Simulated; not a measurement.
# BCl₃H₅NSi: a spread of methods and bases, part 2 of 2

Gaussian basis; the settings change from run to run. Earlier steps stand in the parts before.

## 7. PBE/aug-cc-pVTZ

Set apart from the defaults: charge +1, multiplicity 2.

File in.yaml:

```yaml
crystal:
  periodic: [false, false, false]
  atoms:
    - {symbol: Si, position_ang: [-0.301107, -1.147144, 0.962169]}
    - {symbol: N, position_ang: [0.660317, -0.102939, -0.197120]}
    - {symbol: B, position_ang: [-0.142250, 1.159223, -0.793409]}
    - {symbol: Cl, position_ang: [-1.319149, 0.475680, -2.016365]}
    - {symbol: Cl, position_ang: [1.109023, 2.257455, -1.547006]}
    - {symbol: Cl, position_ang: [-0.980232, 1.924790, 0.653856]}
    - {symbol: H, position_ang: [-1.714637, -1.132019, 0.562370]}
    - {symbol: H, position_ang: [0.297079, -2.495354, 0.800524]}
    - {symbol: H, position_ang: [-0.030466, -0.627480, 2.315095]}
    - {symbol: H, position_ang: [1.002329, -0.641267, -0.991926]}
    - {symbol: H, position_ang: [1.484493, 0.272051, 0.272411]}
basis:
  gaussian: {orbitals: aug-cc-pVTZ}
total_charge: 1
magnetization: {spin_polarized: true, initial_magnetization: 1}
hamiltonian: {xc: {name: PBE}}
output: {forces: true}
```

Launch:

```sh
dft run in.yaml --threads 4 --pin off --events-out ev --progress --plain --max-ram 11315MiB
```

Log:

```text
Functional definition: PBE
  name "PBE"
  cite "Perdew, Burke & Ernzerhof, Phys. Rev. Lett. 77, 3865 (1996) doi:10.1103/PhysRevLett.77.3865"
  parent pbe
  parameter kappa = 0.804
  parameter beta = 0.06672455060314922
  exchange = pbe_x(kappa = kappa, mu = beta*pi^2/3)
  correlation = pbe_c(beta = beta)
2126 factors; their error is unknown
mean field evaluation 1: about -47651.2342 eV, gradient 6.6e1 eV
mean field evaluation 2: about -47578.8656 eV, gradient 1.3e2 eV
mean field evaluation 4: about -47664.6821 eV, gradient 2.4e1 eV
mean field evaluation 8: about -47668.6808 eV, gradient 1.2e0 eV
mean field evaluation 16: about -47668.6232 eV, gradient 8.5e-3 eV
mean field evaluation 32: about -47668.6232 eV, gradient 4.8e-6 eV
mean field evaluation 64: about -47668.5100 eV, gradient 1.7e0 eV
mean field -47668.62321025 eV, -1751.7895920235 hartree, gradient 4.8e-6 eV, S^2 0.751817; 10 other end points of the search recorded, 0 dependent functions left out
the calculation of the forces begins
reference -47668.62327713 eV, -1751.7895944813 hartree; 41, 40 occupied and 366, 367 virtual orbitals, 2126 factors
Total energy: -47668.62327713 eV, -1751.7895944813 hartree
Atom 0 at    -0.301107    -1.147144     0.962169 Å, force    -0.125649    -1.105414     0.743794 eV/Å
Atom 1 at     0.660317    -0.102939    -0.197120 Å, force    -0.212827     0.720577    -0.435346 eV/Å
Atom 2 at    -0.142250     1.159223    -0.793409 Å, force     0.420527    -0.781964     0.446073 eV/Å
Atom 3 at    -1.319149     0.475680    -2.016365 Å, force    -0.154924     0.405873    -0.193594 eV/Å
Atom 4 at     1.109023     2.257455    -1.547006 Å, force    -0.250914     0.371667    -0.188031 eV/Å
Atom 5 at    -0.980232     1.924790     0.653856 Å, force    -0.150156     0.457642    -0.278337 eV/Å
Atom 6 at    -1.714637    -1.132019     0.562370 Å, force    -0.212282     0.131916    -0.139582 eV/Å
Atom 7 at     0.297079    -2.495354     0.800524 Å, force     0.063848    -0.079372    -0.077009 eV/Å
Atom 8 at    -0.030466    -0.627480     2.315095 Å, force     0.020572     0.209807     0.130732 eV/Å
Atom 9 at     1.002329    -0.641267    -0.991926 Å, force     0.223411    -0.313578    -0.220344 eV/Å
Atom 10 at     1.484493     0.272051     0.272411 Å, force     0.378394    -0.017154     0.211644 eV/Å
Dipole moment:     0.448581    -0.558521     0.236813 e Å
```

Wall time 49 s (4 threads of Arm Neoverse V1, shared host); peak memory 1.7 GiB.

Largest force 1.338 eV/Å, ⟨S²⟩ 0.752.

## 8. PBE0-DH/cc-pVTZ

Changes to in.yaml since step 7:

```diff
@@ -15,6 +15,3 @@
 basis:
-  gaussian: {orbitals: aug-cc-pVTZ}
-total_charge: 1
-magnetization: {spin_polarized: true, initial_magnetization: 1}
-hamiltonian: {xc: {name: PBE}}
-output: {forces: true}
+  gaussian: {orbitals: cc-pVTZ}
+hamiltonian: {xc: {name: PBE0-DH}}
```

Launched as before.

Log:

```text
Functional definition: PBE0-DH
  name "PBE0-DH"
  cite "Brémond & Adamo, J. Chem. Phys. 135, 024106 (2011) doi:10.1063/1.3604569"
  cite "Perdew, Burke & Ernzerhof, Phys. Rev. Lett. 77, 3865 (1996) doi:10.1103/PhysRevLett.77.3865"
  parameter a = 1/2
  parameter c = 1/8
  exchange = (1 - a)*pbe_x + a*exact_x
  correlation = (1 - c)*pbe_c + c*(mp2_os + mp2_ss)
1548 factors; integrals over basis functions are off by at most 9.0e-4 eV
mean field evaluation 1: about -47673.7663 eV, gradient 3.6e1 eV
mean field evaluation 2: about -47673.9863 eV, gradient 3.6e1 eV
mean field evaluation 4: about -47676.5045 eV, gradient 3.9e0 eV
mean field evaluation 8: about -47676.5429 eV, gradient 4.1e-1 eV
mean field evaluation 16: about -47676.5433 eV, gradient 4.3e-5 eV
mean field -47676.54330335 eV, -1752.0806500762 hartree, gradient 2.5e-6 eV, S^2 0.000000; 0 other end points of the search recorded, 0 dependent functions left out
22 core orbitals not correlated: weight in the atoms' cores, before any rotation towards them, 1.000 or more for the frozen orbitals, at most 0.000 for the correlated occupied ones
reference -47676.54332663 eV, -1752.0806509319 hartree; 19, 19 occupied and 225, 225 virtual orbitals, 1548 factors
second order -34.45475253 eV of doubles, -0.00000000 eV of singles
Total energy: -47680.85017070 eV, -1752.2389245321 hartree
```

Wall time 8.5 s (4 threads of Arm Neoverse V1, shared host); peak memory 0.85 GiB.

## 9. r2SCAN/6-31++G**

This run has charge +1, multiplicity 2.

Changes to in.yaml since step 8:

```diff
@@ -15,3 +15,5 @@
 basis:
-  gaussian: {orbitals: cc-pVTZ}
-hamiltonian: {xc: {name: PBE0-DH}}
+  gaussian: {orbitals: "6-31++G**"}
+total_charge: 1
+magnetization: {spin_polarized: true, initial_magnetization: 1}
+hamiltonian: {xc: {name: r2SCAN}}
```

The command is unchanged.

Log:

```text
Functional definition: r2SCAN
  name "r2SCAN"
  cite "Furness, Kaplan, Ning, Perdew & Sun, J. Phys. Chem. Lett. 11, 8208 (2020) doi:10.1021/acs.jpclett.0c02405"
  cite "Furness, Kaplan, Ning, Perdew & Sun, J. Phys. Chem. Lett. 11, 9248 (2020) doi:10.1021/acs.jpclett.0c03077"
  parent r2scan
  parameter k0 = 0.174
  parameter k1 = 0.065
  parameter a1 = 4.9479
  exchange = r2scan_x(k0 = k0, k1 = k1, a1 = a1)
  correlation = r2scan_c
1646 factors; their error is unknown
mean field evaluation 1: about -47669.5276 eV, gradient 5.5e1 eV
mean field evaluation 2: about -47630.4260 eV, gradient 9.6e1 eV
mean field evaluation 4: about -47679.6582 eV, gradient 1.8e1 eV
mean field evaluation 8: about -47682.1743 eV, gradient 1.2e0 eV
mean field evaluation 16: about -47682.1258 eV, gradient 4.3e-3 eV
mean field evaluation 32: about -47681.0806 eV, gradient 6.1e0 eV
mean field evaluation 64: about -47681.7971 eV, gradient 1.4e0 eV
mean field -47682.12580871 eV, -1752.2858033645 hartree, gradient 6.2e-6 eV, S^2 0.752465; 8 other end points of the search recorded, 0 dependent functions left out
reference -47682.12585216 eV, -1752.2858049611 hartree; 41, 40 occupied and 119, 120 virtual orbitals, 1646 factors
Total energy: -47682.12585216 eV, -1752.2858049611 hartree
```

Wall time 25 s (4 threads of Arm Neoverse V1, shared host); peak memory 0.46 GiB.

⟨S²⟩ 0.752.

## 10. PBE0/ANO-RCC-VTZP

This run has charge +1, multiplicity 2, atoms shaken by 0.08 Å, D3(BJ) dispersion.

File in.yaml:

```yaml
crystal:
  periodic: [false, false, false]
  atoms:
    - {symbol: Si, position_ang: [-0.319920, -1.365223, 0.920796]}
    - {symbol: N, position_ang: [0.630082, -0.071248, -0.312264]}
    - {symbol: B, position_ang: [-0.230276, 1.103951, -0.791855]}
    - {symbol: Cl, position_ang: [-1.224688, 0.532353, -2.099374]}
    - {symbol: Cl, position_ang: [1.023421, 2.370411, -1.705675]}
    - {symbol: Cl, position_ang: [-1.050818, 2.068222, 0.543344]}
    - {symbol: H, position_ang: [-1.643400, -1.189533, 0.438135]}
    - {symbol: H, position_ang: [0.283323, -2.531863, 0.817953]}
    - {symbol: H, position_ang: [-0.043101, -0.467693, 2.354233]}
    - {symbol: H, position_ang: [1.058107, -0.648841, -1.081027]}
    - {symbol: H, position_ang: [1.430966, 0.340544, 0.247091]}
basis:
  gaussian: {orbitals: ANO-RCC-VTZP}
total_charge: 1
magnetization: {spin_polarized: true, initial_magnetization: 1}
hamiltonian: {xc: {name: PBE0}, dispersion: d3bj}
output: {forces: true}
```

Launched as before.

Log:

```text
Functional definition: PBE0
  name "PBE0"
  cite "Adamo & Barone, J. Chem. Phys. 110, 6158 (1999) doi:10.1063/1.478522"
  cite "Perdew, Burke & Ernzerhof, Phys. Rev. Lett. 77, 3865 (1996) doi:10.1103/PhysRevLett.77.3865"
  parent pbe
  parameter a = 0.25
  parameter kappa = 0.804
  parameter beta = 0.06672455060314922
  exchange = (1 - a)*pbe_x(kappa = kappa, mu = beta*pi^2/3) + a*exact_x
  correlation = pbe_c(beta = beta)
2257 factors; their error is unknown
mean field evaluation 1: about -47796.6418 eV, gradient 4.6e1 eV
mean field evaluation 2: about -47771.6528 eV, gradient 7.8e1 eV
mean field evaluation 4: about -47804.8334 eV, gradient 6.6e0 eV
mean field evaluation 8: about -47805.0654 eV, gradient 1.3e-1 eV
mean field evaluation 16: about -47805.2745 eV, gradient 3.1e-3 eV
mean field evaluation 32: about -47805.2745 eV, gradient 5.2e-5 eV
mean field -47805.27448014 eV, -1756.8114335665 hartree, gradient 7.4e-6 eV, S^2 0.755076; 6 other end points of the search recorded, 0 dependent functions left out
the calculation of the forces begins
reference -47805.27452544 eV, -1756.8114352309 hartree; 41, 40 occupied and 225, 226 virtual orbitals, 2257 factors
Total energy: -47805.63193911 eV, -1756.8245699412 hartree
Relativity: scalar
Atom 0 at    -0.319920    -1.365223     0.920796 Å, force    -0.073395     6.550110     2.412061 eV/Å
Atom 1 at     0.630082    -0.071248    -0.312264 Å, force     1.540449    -1.076403     1.531356 eV/Å
Atom 2 at    -0.230276     1.103951    -0.791855 Å, force     0.613710     0.784194     0.670431 eV/Å
Atom 3 at    -1.224688     0.532353    -2.099374 Å, force    -0.903250     0.051622    -1.219035 eV/Å
Atom 4 at     1.023421     2.370411    -1.705675 Å, force    -0.731392    -0.453816     0.308982 eV/Å
Atom 5 at    -1.050818     2.068222     0.543344 Å, force     0.638570    -0.556491    -0.727219 eV/Å
Atom 6 at    -1.643400    -1.189533     0.438135 Å, force    -1.063229    -0.164140    -0.348185 eV/Å
Atom 7 at     0.283323    -2.531863     0.817953 Å, force     1.970442    -3.653219    -0.465949 eV/Å
Atom 8 at    -0.043101    -0.467693     2.354233 Å, force    -0.451938    -1.661489    -2.171617 eV/Å
Atom 9 at     1.058107    -0.648841    -1.081027 Å, force    -0.544288     1.047964     0.747283 eV/Å
Atom 10 at     1.430966     0.340544     0.247091 Å, force    -0.995679    -0.868331    -0.738107 eV/Å
Dipole moment:     0.601602    -0.963744     0.298926 e Å
```

Wall time 57 s (4 threads of Arm Neoverse V1, shared host); peak memory 1.8 GiB.

Largest force 6.980 eV/Å, ⟨S²⟩ 0.755.

## 11. The runs in one table

```csv
level,charge,multiplicity,geometry,functions,energy (eV),time
LC-wPBE/aug-pcseg-2,0,1,relaxed,407,-47687.341,93 s
SVWN5/aug-cc-pVTZ,0,1,relaxed,407,-47528.350,4.9 s
r2SCAN50/aug-pcseg-2,0,1,relaxed,407,-47695.554,20 s
r2SCANh/aug-cc-pVDZ,0,1,shaken,199,-47693.900,11 s
rPW86-PBE/def2-TZVPP,0,1,relaxed,300,-47744.078,10 s
PBE/aug-cc-pVTZ,1,2,relaxed,407,-47668.623,49 s
PBE0-DH/cc-pVTZ,0,1,relaxed,266,-47680.850,8.5 s
r2SCAN/6-31++G**,1,2,relaxed,160,-47682.126,25 s
PBE0/ANO-RCC-VTZP,1,2,shaken,266,-47805.632,57 s
```

## 12. Results

The summary covers parts 1 to 2.

| quantity | value |
| --- | --- |
| runs | 9 |
| quickest | SVWN5/aug-cc-pVTZ, 4.9 s |
| slowest | LC-wPBE/aug-pcseg-2, 93 s |
| spread of total energies, same state and geometry | 215.7 eV |
| dipole, same state and geometry | 5.66 to 6.02 D |

LC-wPBE/aug-pcseg-2 took 19 times as long as SVWN5/aug-cc-pVTZ. The jobs differ in tasks and options as well as level. The totals spread over 216 eV; they can't be compared across methods or bases. At the PBE0-D4/def2-TZVP geometry and in the same state, the sound runs without point charges leave forces up to 0.50 eV/Å (rPW86-PBE/def2-TZVPP), against 3.3 eV/Å where the atoms were moved.
